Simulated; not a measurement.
**Be4AlCr: a listed cell, distorted in several ways**

Aim: see how energy, forces, stress and gap of Be4AlCr answer to swapped elements, other functionals. Nothing is relaxed unless a step says so.

Computed with an electronic-structure code (DFT PBEsol, scalar-relativistic, plane waves, PAW, unless a step's input says otherwise).

2 further runs of the same task are left out: 2 that didn't finish.

**1. The starting structure**

The structure is cubic, space group F-43m (No. 216). Conventional cell: a = 6.171 Å, b = 6.171 Å, c = 6.171 Å, α = 90.00°, β = 90.00°, γ = 90.00°. Be (site symmetry 3m) has 6 Be at 2.15 to 2.21 Å as nearest neighbours. Al (site symmetry -43m) has 12 Be at 2.56 Å and 4 Cr at 2.67 Å as nearest neighbours. Cr (site symmetry -43m) is surrounded by 12 Be at 2.56 Å and 4 Al at 2.67 Å.

Coordinates:

```cif
data_structure
_symmetry_space_group_name_H-M 'P 1'
_symmetry_Int_Tables_number 1
_cell_length_a 4.3637
_cell_length_b 4.3637
_cell_length_c 4.3637
_cell_angle_alpha 60.000
_cell_angle_beta 60.000
_cell_angle_gamma 60.000
_cell_volume 58.76
loop_
_atom_site_label
_atom_site_type_symbol
_atom_site_fract_x
_atom_site_fract_y
_atom_site_fract_z
_atom_site_occupancy
Be1 Be 0.37340 0.37340 0.37340 1
Be2 Be 0.87981 0.37340 0.37340 1
Be3 Be 0.37340 0.37340 0.87981 1
Be4 Be 0.37340 0.87981 0.37340 1
Al1 Al 0.75000 0.75000 0.75000 1
Cr1 Cr 0.00000 0.00000 0.00000 1
```

The structure comes from the Materials Project (structure only).

**2. Another functional, on a distorted cell: LDA**

The change: strain xx, yy, zz, yz, xz, xy = -0.7, -0.7, -0.7, +0.0, +0.0, +0.0 %; atoms moved by 0.10 Å root mean square, at most 0.12 Å.

input.yaml

```yaml
crystal:
  lattice:
    - [0.0, 3.064028677, 3.064028677]
    - [3.064028677, 0.0, 3.064028677]
    - [3.064028677, 3.064028677, 0.0]
  atoms:
    - { symbol: Be, position: [0.3848548518, 0.3848548518, 0.3848548518] }
    - { symbol: Be, position: [0.8454354446, 0.3848548518, 0.3848548518] }
    - { symbol: Be, position: [0.3848548518, 0.3848548518, 0.8454354446] }
    - { symbol: Be, position: [0.3848548518, 0.8454354446, 0.3848548518] }
    - { symbol: Al, position: [0.75, 0.75, 0.75] }
    - { symbol: Cr, position: [0.0, 0.0, 0.0], spin: 2.68 }
basis:
  ecutwfc: 420
kpoints:
  mp_grid: { grid: [10, 10, 10] }
hamiltonian:
  xc: lda
scf:
  occupations: { method: gaussian, width: 0.1 }
output:
  forces: true
  stress: true
  eigenvalues: true
  populations: true
magnetization:
  spin_polarized: true
```

Run with:

```sh
dft run input.yaml --threads 1 --pin off --max-ram 2560MiB --backend cpu --events-out ev --progress --plain --runs-dir out
```

The program printed (excerpt; [...] marks lines left out):

```text
Warning: RAYON_NUM_THREADS=1 ignored (pool sized by the plan → 1); use --threads N
[...]
Pseudopotentials: kind: paw
Pseudopotential: Be, paw, valence charge 2, recommended cutoff 420 eV (normal), Be.paw
Pseudopotential: Al, paw, valence charge 3, recommended cutoff 420 eV (normal), Al.paw
Pseudopotential: Cr, paw, valence charge 14, recommended cutoff 420 eV (normal), Cr.paw
Functional definition: SPW92
[...]
Crystal: 6 atoms, lattice volume = 57.532 Å³
Basis set: ecut = 420 eV, 1139 PW (Γ)
Bands: 20, of which v1, the nominal top of the filled ones, is band 13 counted from 1 (12 counted from 0)
Symmetry: 24 space group operations
Space group: F-43m (ITA 216), of the structure as read, at distance tolerance 3.9e-5 Å
Magnetic group: BNS 216.74 (UNI 1576), of the structure as read, at distance tolerance 3.9e-5 Å
k-points: 47 of 1000 (time reversal used)
[...]
Starting moments: Σ|m| = 2.68 μB on 1 of 6 sites
[...]
SCF iter   1: F=—  HF=-4191.677689 eV  |F-HF|=—  |Δ(HF+E_count)|=         —  Δρ=1.04e-1 (↑1.04e-1 ↓5.23e-2)  dr2=1.99e1  dr2_m=4.07e-1  M=2.758 μB ∫|m|=2.760 μB  β_m=0.30  ethr=3.10e-3  ⟨swp⟩=6.0  Hψ=10461  notcnv=0
[...]
spin=Collinear: Kerker preconditioning applied to the charge; magnetization (m = ρ↑ − ρ↓) channel mixes plain (no charge-response kernel on spin).
[...]
Per-site moments (μB) at R_I (Å): [(0.017060754787733275, 0.8232607507904487), (0.0170607547877332, 0.8232607507904487), (0.017060754787733272, 0.8232607507904487), (0.017060754787733178, 0.8232607507904487), (0.03905571345591812, 1.0413364617386154), (2.3664881777199396, 1.056346225484684)]
Free energy (F): -4188.588813 eV
[...]
E sigma→0 (E₀):  -4188.585298 eV
Entropy (-TS):   -0.007030 eV (-1.172 meV/atom)
Fermi energy:    9.953484 eV
[...]
--- Forces (eV/Å), atoms counted from 1 ---
  atom   1  Be    -1.36584233    -1.36584233    -1.36584233
  atom   2  Be    -1.36584233     1.36584233     1.36584233
  atom   3  Be     1.36584233     1.36584233    -1.36584233
  atom   4  Be     1.36584233    -1.36584233     1.36584233
  atom   5  Al     0.00000000     0.00000000    -0.00000000
  atom   6  Cr    -0.00000000    -0.00000000     0.00000000
[...]
--- Stress (GPa, compression-positive) ---
       -2.107636      -0.000000      -0.000000
        0.000000      -2.107636       0.000000
       -0.000000       0.000000      -2.107636
  P = ⅓ Tr σ = -2.1076 GPa (-21.076 kbar)
--- Band table (eV; the first three rows and the last of 94) ---
  k-point 0 ↑: bands = ["-61.5980", "-33.3022", "-33.3022", "-33.3022", "-0.6304", "6.4266", "6.4266", "6.4266", "6.5840", "7.6226", "7.6226", "9.4970", "9.4970", "9.4970", "12.0247", "13.1774", "13.1774", "13.1774", "14.0576", "14.0576"]
[...]
--- Löwdin populations: 6 sites ---
  site symbol       q [e]    m [muB]
     0     Be      0.9312     0.0066
     1     Be      0.9312     0.0066
     2     Be      0.9312     0.0066
     3     Be      0.9312     0.0066
     4     Al      4.5149     0.0290
     5     Cr     14.4414     2.7423
  spilling = 0.092754 (of n_electrons = 25.000000)
```

It took 21 s on 1 thread of Intel Xeon at 2.70GHz, shared host; peak memory 0.45 GiB.

Per atom:

```csv
atom,moment in the atom's sphere (μB),Löwdin electrons
Be1,0.02,0.93
Be2,0.02,0.93
Be3,0.02,0.93
Be4,0.02,0.93
Al5,0.04,4.51
Cr6,2.37,14.44
```

The Löwdin counts miss 2.32 of the 25 electrons, which the atomic orbitals do not span, so they are no charges.

**3. One element swapped, cell strained: Cr → V, first probe**

The change: V takes all sites of Cr, and lengths are scaled by 1.013 as a first guess of the size; strain xx, yy, zz, yz, xz, xy = -3.7, -3.7, -3.7, +0.0, +0.0, +0.0 %; atoms moved by 0.10 Å root mean square, at most 0.12 Å.

input.yaml

```yaml
crystal:
  lattice:
    - [0.0, 3.0089060964, 3.0089060964]
    - [3.0089060964, 0.0, 3.0089060964]
    - [3.0089060964, 3.0089060964, 0.0]
  atoms:
    - { symbol: Be, position: [0.3619384832, 0.3619384832, 0.3619384832] }
    - { symbol: Be, position: [0.9141845504, 0.3619384832, 0.3619384832] }
    - { symbol: Be, position: [0.3619384832, 0.3619384832, 0.9141845504] }
    - { symbol: Be, position: [0.3619384832, 0.9141845504, 0.3619384832] }
    - { symbol: Al, position: [0.75, 0.75, 0.75] }
    - { symbol: V, position: [0.0, 0.0, 0.0], spin: 2.0 }
basis:
  ecutwfc: 420
kpoints:
  mp_grid: { grid: [6, 6, 6] }
hamiltonian:
  xc: pbesol
scf:
  occupations: { method: gaussian, width: 0.1 }
  lower_state_search: "off"
output:
  forces: true
  stress: true
  eigenvalues: true
  populations: true
magnetization:
  spin_polarized: true
```

Run with:

```sh
dft run input.yaml --threads 1 --pin off --max-ram 2560MiB --backend cpu --events-out ev --progress --plain --runs-dir out
```

The program printed:

```text
Warning: RAYON_NUM_THREADS=1 ignored (pool sized by the plan → 1); use --threads N
Engine: dft, x86_64-unknown-linux-gnu
Pseudopotentials: kind: paw
Pseudopotential: Be, paw, valence charge 2, recommended cutoff 420 eV (normal), Be.paw
Pseudopotential: Al, paw, valence charge 3, recommended cutoff 420 eV (normal), Al.paw
Pseudopotential: V, paw, valence charge 13, recommended cutoff 420 eV (normal), V.paw
Functional definition: PBEsol
  exchange = pbesol_x
  correlation = pbesol_c
Crystal: 6 atoms, lattice volume = 54.482 Å³
Basis set: ecut = 420 eV, 1067 PW (Γ), exchange–correlation on 60×60×60 points (8 copies of the dense FFT grid, shifted against one another)
Bands: 19, of which v1, the nominal top of the filled ones, is band 12 counted from 1 (11 counted from 0)
Symmetry: 24 space group operations
Space group: F-43m (ITA 216), of the structure as read, at distance tolerance 3.8e-5 Å
Magnetic group: BNS 216.74 (UNI 1576), of the structure as read, at distance tolerance 3.8e-5 Å
k-points: 16 of 216 (time reversal used)
Non-local potential: Be, projectors of the file, l = 0: 2, l = 1: 2, l = 2: 1
Non-local potential: Al, projectors of the file, l = 0: 2, l = 1: 2, l = 2: 1
Non-local potential: V, projectors of the file, l = 0: 3, l = 1: 2, l = 2: 3, l = 3: 1
PAW form: soft (Blöchl's): semilocal exchange-correlation on the pseudo side does not see the compensation charge
PAW frozen core: Be, regenerated for the run's functional, and the local potential with it (the file was generated under x = pbe(κ = 0.804, μ = 0.2195149727645171), c = pbe(β = 0.06672455060314922))
PAW frozen core: Al, regenerated for the run's functional, and the local potential with it (the file was generated under x = pbe(κ = 0.804, μ = 0.2195149727645171), c = pbe(β = 0.06672455060314922))
PAW frozen core: V, regenerated for the run's functional, and the local potential with it (the file was generated under x = pbe(κ = 0.804, μ = 0.2195149727645171), c = pbe(β = 0.06672455060314922))
PAW one-centre angular grid: Be, 110 points (default); XC on 64 Gauss nodes
PAW one-centre angular grid: Al, 110 points (default); XC on 64 Gauss nodes
PAW one-centre angular grid: V, 590 points (default); XC on 64 Gauss nodes
Initial density: superposition of atomic densities (chi_scale 0.1, normalization cell)
Starting moments: Σ|m| = 2 μB on 1 of 6 sites
Initial wavefunctions: pseudopotential atomic-orbital guess
Functional: x = pbesol(κ = 0.804, μ = 0.12345679012345678), c = pbesol(β = 0.046)
SCF iter   1: F=—  HF=-3772.450474 eV  |F-HF|=—  |Δ(HF+E_count)|=         —  Δρ=7.17e-2 (↑7.17e-2 ↓3.12e-2)  dr2=6.99e0  dr2_m=6.81e-1  M=1.765 μB ∫|m|=1.786 μB  β_m=0.30  ethr=3.10e-3  ⟨swp⟩=5.6  Hψ=3346  notcnv=0
preconditioner: auto → Kerker (q_TF=auto, 2.380 Å⁻¹)  [metal: Δε(μ)=0.035 eV  Ē_g=7.821 eV  σ=0.100 eV  W_gap=0.20  n_scr=14 (ndim 8)  ℏωp=20.1 eV  f_vac=0.000  D(μ)=3.65/eV (n_scr^D=50)]
spin=Collinear: Kerker preconditioning applied to the charge; magnetization (m = ρ↑ − ρ↓) channel mixes plain (no charge-response kernel on spin).
SCF iter   2: F=—  HF=-3771.462449 eV  |F-HF|=—  |Δ(HF+E_count)|=   9.88e-1  Δρ=2.72e-2 (↑2.33e-2 ↓2.72e-2)  dr2=2.22e0  dr2_m=1.18e-1  M=2.004 μB ∫|m|=2.040 μB  β_m=0.30  ethr=3.10e-3  ⟨swp⟩=2.5  Hψ=1374  notcnv=0  defer=53
SCF iter   3: F=—  HF=-3771.037731 eV  |F-HF|=—  |Δ(HF+E_count)|=   4.25e-1  Δρ=1.91e-2 (↑1.52e-2 ↓1.91e-2)  dr2=9.96e-1  dr2_m=5.85e-2  M=2.037 μB ∫|m|=2.079 μB  β_m=0.30  ethr=3.10e-3  ⟨swp⟩=2.5  Hψ=922  notcnv=0  defer=53
SCF iter   4: F=—  HF=-3770.679298 eV  |F-HF|=—  |Δ(HF+E_count)|=   3.58e-1  Δρ=9.45e-3 (↑9.45e-3 ↓7.17e-3)  dr2=1.72e-2  dr2_m=3.11e-2  M=2.104 μB ∫|m|=2.142 μB  β_m=0.30  ethr=3.10e-3  ⟨swp⟩=2.2  Hψ=1130  notcnv=0  defer=58
SCF iter   5: F=—  HF=-3770.689245 eV  |F-HF|=—  |Δ(HF+E_count)|=   9.95e-3  Δρ=6.65e-3 (↑6.65e-3 ↓5.11e-3)  dr2=9.02e-3  dr2_m=1.54e-2  M=2.128 μB ∫|m|=2.170 μB  β_m=1.00  ethr=7.15e-5  ⟨swp⟩=2.5  Hψ=933  notcnv=0  defer=57
SCF iter   6: F=—  HF=-3770.705781 eV  |F-HF|=—  |Δ(HF+E_count)|=   1.65e-2  Δρ=1.74e-3 (↑1.74e-3 ↓1.64e-3)  dr2=2.78e-4  dr2_m=1.32e-3  M=2.202 μB ∫|m|=2.256 μB  β_m=1.00  ethr=3.76e-5  ⟨swp⟩=2.0  Hψ=1031  notcnv=0  defer=57
SCF iter   7: F=—  HF=-3770.705467 eV  |F-HF|=—  |Δ(HF+E_count)|=   3.15e-4  Δρ=8.22e-4 (↑4.68e-4 ↓8.22e-4)  dr2=5.42e-4  dr2_m=1.33e-4  M=2.222 μB ∫|m|=2.282 μB  β_m=1.00  ethr=1.16e-6  ⟨swp⟩=2.0  Hψ=941  notcnv=0  defer=57
SCF iter   8: F=—  HF=-3770.705033 eV  |F-HF|=—  |Δ(HF+E_count)|=   4.34e-4  Δρ=4.08e-4 (↑4.08e-4 ↓1.38e-4)  dr2=8.51e-5  dr2_m=3.29e-5  M=2.228 μB ∫|m|=2.291 μB  β_m=0.30  ethr=1.16e-6  ⟨swp⟩=2.4  Hψ=922  notcnv=0  defer=57
Mixer restart at iter 8: flushing history
spin-set hold released at iteration 8 (site moments contracting): the magnetisation degrees of freedom join the quasi-Newton model from the next iteration; the mixer history was flushed
SCF iter   9: F=—  HF=-3770.705003 eV  |F-HF|=—  |Δ(HF+E_count)|=   2.98e-5  Δρ=2.56e-4 (↑2.56e-4 ↓1.12e-4)  dr2=2.86e-5  dr2_m=1.50e-5  M=2.229 μB ∫|m|=2.292 μB  β_m=0.65  ethr=3.54e-7  ⟨swp⟩=1.0  Hψ=589  notcnv=0  defer=57
SCF iter  10: F=—  HF=-3770.704983 eV  |F-HF|=—  |Δ(HF+E_count)|=   2.06e-5  Δρ=1.52e-4 (↑1.52e-4 ↓6.28e-5)  dr2=2.92e-5  dr2_m=1.25e-6  M=2.230 μB ∫|m|=2.293 μB  β_m=0.51  ethr=1.19e-7  ⟨swp⟩=2.0  Hψ=930  notcnv=0  defer=57
SCF iter  11: F=—  HF=-3770.704973 eV  |F-HF|=—  |Δ(HF+E_count)|=   9.18e-6  Δρ=2.45e-5 (↑2.45e-5 ↓1.76e-5)  dr2=2.43e-7  dr2_m=1.66e-7  M=2.230 μB ∫|m|=2.293 μB  β_m=0.76  ethr=1.19e-7  ⟨swp⟩=1.9  Hψ=660  notcnv=0  defer=57
SCF iter  12: F=—  HF=-3770.704974 eV  |F-HF|=—  |Δ(HF+E_count)|=   3.61e-7  Δρ=1.22e-5 (↑9.75e-6 ↓1.22e-5)  dr2=1.02e-7  dr2_m=3.95e-8  M=2.230 μB ∫|m|=2.293 μB  β_m=0.88  ethr=4.17e-10  ⟨swp⟩=8.9  Hψ=2895  notcnv=0
iter 13 did not close the SCF: its close was put off for a magnetic moment that had not settled (scf_convergence_deferred on its scf_iter line)
SCF iter  13: F=-3770.704974 eV  HF=-3770.704974 eV  |F-HF|=3.73e-9  |Δ(HF+E_count)|=   8.13e-8  Δρ=5.85e-6 (↑5.85e-6 ↓4.26e-6)  dr2=2.42e-9  dr2_m=1.24e-8  M=2.230 μB ∫|m|=2.294 μB  β_m=0.94  ethr=4.17e-10  ⟨swp⟩=3.6  Hψ=1871  notcnv=0
SCF iter  14: F=-3770.704974 eV  HF=-3770.704974 eV  |F-HF|=2.03e-8  |Δ(HF+E_count)|=   1.14e-8  Δρ=4.89e-6 (↑4.89e-6 ↓8.96e-7)  dr2=2.10e-8  dr2_m=2.12e-9  M=2.230 μB ∫|m|=2.294 μB  ethr=1.01e-11  ⟨swp⟩=1.1  Hψ=1709  notcnv=0
SCF 1 converged in 14 iterations: F = -3770.704974 eV  dr2 = 2.10e-8
SCF converged after 14 iterations
Magnetization: 2.2300 μB (13.1150 up, 10.8850 down)
Absolute magnetization: 2.2955 μB (∫|ρ↑−ρ↓|, with the PAW one-centre terms)
Spin contamination: 0.0350 ħ² per cell (⟨S²⟩ above its minimum at these occupations)
Per-site moments (μB) at R_I (Å): [(0.00986822860084709, 0.7859356595748676), (0.009868228600847028, 0.7859356595748676), (0.009868228600847143, 0.7859356595748676), (0.009868228600846924, 0.7859356595748676), (0.074412671117061, 1.0403737020608093), (1.5125573480626382, 1.0208499326497367)]
Free energy (F): -3770.704974 eV
Harris-Foulkes:  -3770.704974 eV  (|F-HF|=2.03e-8)
Internal energy: -3770.696363 eV  (E = F + TS)
E sigma→0 (E₀):  -3770.700668 eV
Entropy (-TS):   -0.008611 eV (-1.435 meV/atom)
Fermi energy:    10.893510 eV
--- Per-component energies (eV) ---
  E_band       = -148.346493
  E_kinetic    = 457.016801
  E_local      = -1442.550637  (includes V_loc(G=0)·N_el)
  E_nonlocal   = -12.078439
  E_hartree    = 671.483855
  E_xc         = -252.470128
  E_vxc        = -283.708041  (∫ρ·V_xc dr)
  E_paw        = -1772.836813  (= ΣΔE_a)
  E_vpaw       = -209.986651  (= ΣTr[D̂ρ^β])
  E_aug_tail   = 0.000254  (compensation charges beyond the density's cutoff)
  E_ewald      = -1419.468199
  E_core_change = 0.206943  (= ΣΔE_core)
  E_smearing   = -0.008611  (= −TS)
  E_closure    = -0.000000  (closes the sum)
  Σ components = -3770.704974   (vs F -3770.704974, Δ=0.00e0)
--- Forces (eV/Å), atoms counted from 1 ---
  atom   1  Be     1.64415458     1.64415458     1.64415458
  atom   2  Be     1.64415458    -1.64415458    -1.64415458
  atom   3  Be    -1.64415458    -1.64415458     1.64415458
  atom   4  Be    -1.64415458     1.64415458    -1.64415458
  atom   5  Al     0.00000000     0.00000000     0.00000000
  atom   6  V     -0.00000000     0.00000000     0.00000000
  max |Σ_I F_I| component: 6.64e-16 eV/Å
--- Stress (GPa, compression-positive) ---
       18.708752      -0.000000      -0.000000
       -0.000000      18.708752       0.000000
       -0.000000       0.000000      18.708752
  P = ⅓ Tr σ = 18.7088 GPa (187.088 kbar)
--- Band table (eV; the first three rows and the last of 32) ---
  k-point 0 ↑: bands = ["-53.0118", "-27.0323", "-27.0323", "-27.0323", "0.1251", "7.1395", "7.1766", "7.1766", "7.1766", "8.8423", "8.8423", "11.3006", "11.3006", "11.3006", "13.8779", "15.2415", "15.2415", "15.2415", "16.0293"]
  k-point 1 ↑: bands = ["-53.0117", "-27.0341", "-27.0326", "-27.0326", "0.4216", "5.9560", "7.2703", "7.2703", "7.6516", "8.7860", "8.7860", "10.8089", "11.2255", "11.2255", "13.8601", "14.5878", "14.5878", "16.1186", "16.1186"]
  k-point 2 ↑: bands = ["-53.0116", "-27.0378", "-27.0334", "-27.0334", "1.2828", "4.3374", "7.4429", "7.4429", "7.5140", "8.8274", "8.8274", "10.3300", "10.7196", "10.7196", "14.1037", "14.3830", "14.3830", "16.6596", "16.6596"]
  k-point 15 ↓: bands = ["-51.4908", "-25.5247", "-25.5221", "-25.5210", "3.8167", "4.2913", "4.5914", "5.7770", "8.4131", "9.7495", "10.5940", "11.1715", "11.7920", "13.0140", "13.2927", "15.3528", "16.3165", "16.6263", "18.7593"]
--- Löwdin populations: 6 sites ---
  site symbol       q [e]    m [muB]
     0     Be      0.9412     0.0003
     1     Be      0.9412     0.0003
     2     Be      0.9412     0.0003
     3     Be      0.9412     0.0003
     4     Al      4.5232     0.1003
     5      V     13.3382     1.9923
  spilling = 0.098897 (of n_electrons = 24.000000)
```

It took 6.9 s on 1 thread of Intel Xeon at 2.70GHz, shared host; peak memory 0.37 GiB.

Site by site:

```csv
atom,moment in the atom's sphere (μB),Löwdin electrons
Be1,0.01,0.94
Be2,0.01,0.94
Be3,0.01,0.94
Be4,0.01,0.94
Al5,0.07,4.52
V6,1.51,13.34
```

The Löwdin counts miss 2.37 of the 24 electrons, which the atomic orbitals do not span, so they are no charges.

[end of part 1 of 2]
